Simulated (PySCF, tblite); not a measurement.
**3-acetyl-1-fluorobenzene: infrared bands and NMR shifts**

Aim: predict the infrared bands and NMR shifts of 3-acetyl-1-fluorobenzene (`CC(=O)c1cccc(F)c1`).

Programs: tblite 0.8.0 and PySCF 2.14.0, with density-fitted response routines of our own. Each step states its level of theory. These are calculated values for one molecule in the gas phase, unless marked as measured. Atoms are numbered from 0 throughout.

## 1. Starting geometry

17 atoms, charge 0, multiplicity 1; geometry from: GFN2-xTB.

Bonds of the start (Å): C0–C1 1.51, C1–O2 1.21, C1–C3 1.49, C3–C4 1.40, C4–C5 1.38, C5–C6 1.38, C6–C7 1.38, C7–F8 1.35, C7–C9 1.38, C9–C3 1.39, C0–H10 1.09, C0–H11 1.09, C0–H12 1.09, C4–H13 1.08, C5–H14 1.08, C6–H15 1.08, C9–H16 1.08.

## 2. Vibrational analysis with GFN2-xTB

Job settings and geometry (Å):

```
{"job": {"kind": "ir", "xc": "GFN2-xTB", "basis": "xTB"}, "charge": 0, "multiplicity": 1}
C     -2.627329    -0.456485     0.432933
C     -1.704670     0.620472    -0.077637
O     -2.120481     1.691449    -0.455801
C     -0.246611     0.309881    -0.098023
C      0.621860     1.296327    -0.567131
C      1.985686     1.079569    -0.614452
C      2.512917    -0.129718    -0.193079
C      1.643161    -1.101565     0.270114
F      2.145444    -2.283698     0.683340
C      0.276765    -0.909134     0.327136
H     -3.652918    -0.098432     0.391561
H     -2.533834    -1.350751    -0.179483
H     -2.375681    -0.707436     1.461121
H      0.196567     2.233917    -0.891518
H      2.644506     1.852113    -0.979753
H      3.572786    -0.327568    -0.218033
H     -0.345165    -1.706913     0.698794
```

**Question.** This job is followed by: GIAO PBE0/pcSseg-1 NMR shielding, non-relativistic, gas phase. What will the session give for the following? strongest single infrared mode (GFN2-xTB); zero-point energy (GFN2-xTB); ¹³C shifts against TMS (PBE0/pcSseg-1); ¹H shifts against TMS (PBE0/pcSseg-1, means over atoms taken as alike); ¹⁷O shifts against H2O (PBE0/pcSseg-1); ¹⁹F shifts against CFCl3 (PBE0/pcSseg-1).

As calculated:

```
                                                              quantity                                                      value
                             strongest single infrared mode (GFN2-xTB)                                      1733 cm⁻¹, 297 km/mol
                                          zero-point energy (GFN2-xTB)                                              79.0 kcal/mol
                                ¹³C shifts against TMS (PBE0/pcSseg-1)  199.4, 172.6, 142.1, 135.9, 130.5, 126.2, 121.7, 28.6 ppm
¹H shifts against TMS (PBE0/pcSseg-1, means over atoms taken as alike)                           8.43, 7.80, 7.73, 7.55, 2.66 ppm
                                ¹⁷O shifts against H2O (PBE0/pcSseg-1)                                                  654.7 ppm
                              ¹⁹F shifts against CFCl3 (PBE0/pcSseg-1)                                                 -115.2 ppm
                              measured, and computed on the same scale                                    F8 δ -112.5, -115.2 ppm
```

In words: All 45 modes are real, so the xTB geometry is a minimum. The strongest single mode, at 1733 cm⁻¹, moves mainly C1 and O2. Unscaled tight-binding wavenumbers are off by several per cent, some by more. Its intensities can rank the bands wrongly. The most deshielded carbon is C1 (ketone carbonyl carbon), at 199.4 ppm: low-lying n→π* states of the double bond to the heteroatom give a large paramagnetic term (-257 ppm). At PBE0/pcSseg-1: Shielding is most anisotropic at O2 (span 1265 ppm, paramagnetic term -719 ppm). The one measured ¹⁹F shift is missed by -2.7 ppm (computed less measured, unscaled). Vibration, temperature and solvent are missing from the calculation, and it holds one conformer, so part of the miss against the measured shifts is not the functional's. NICS(1)zz of -27 ppm above the planar ring from C3 marks a diatropic (aromatic) ring current.

**Sources of the measured values.**

G. Saielli, R. Bini, A. Bagno, Computational 19F NMR. 2. Organic compounds, RSC Adv. 2014, ESI (exp. from Berger-Braun-Kalinowski 1994 and Everett 1995) reports: ¹⁹F shift of F8 against CFCl3 (phase not stated) -112.5 ppm.

Time and hardware: one of the runs behind this, the PBE0/pcSseg-1 NMR shielding run (17 atoms in its input), took 20 s of wall time on one thread (processor not recorded).
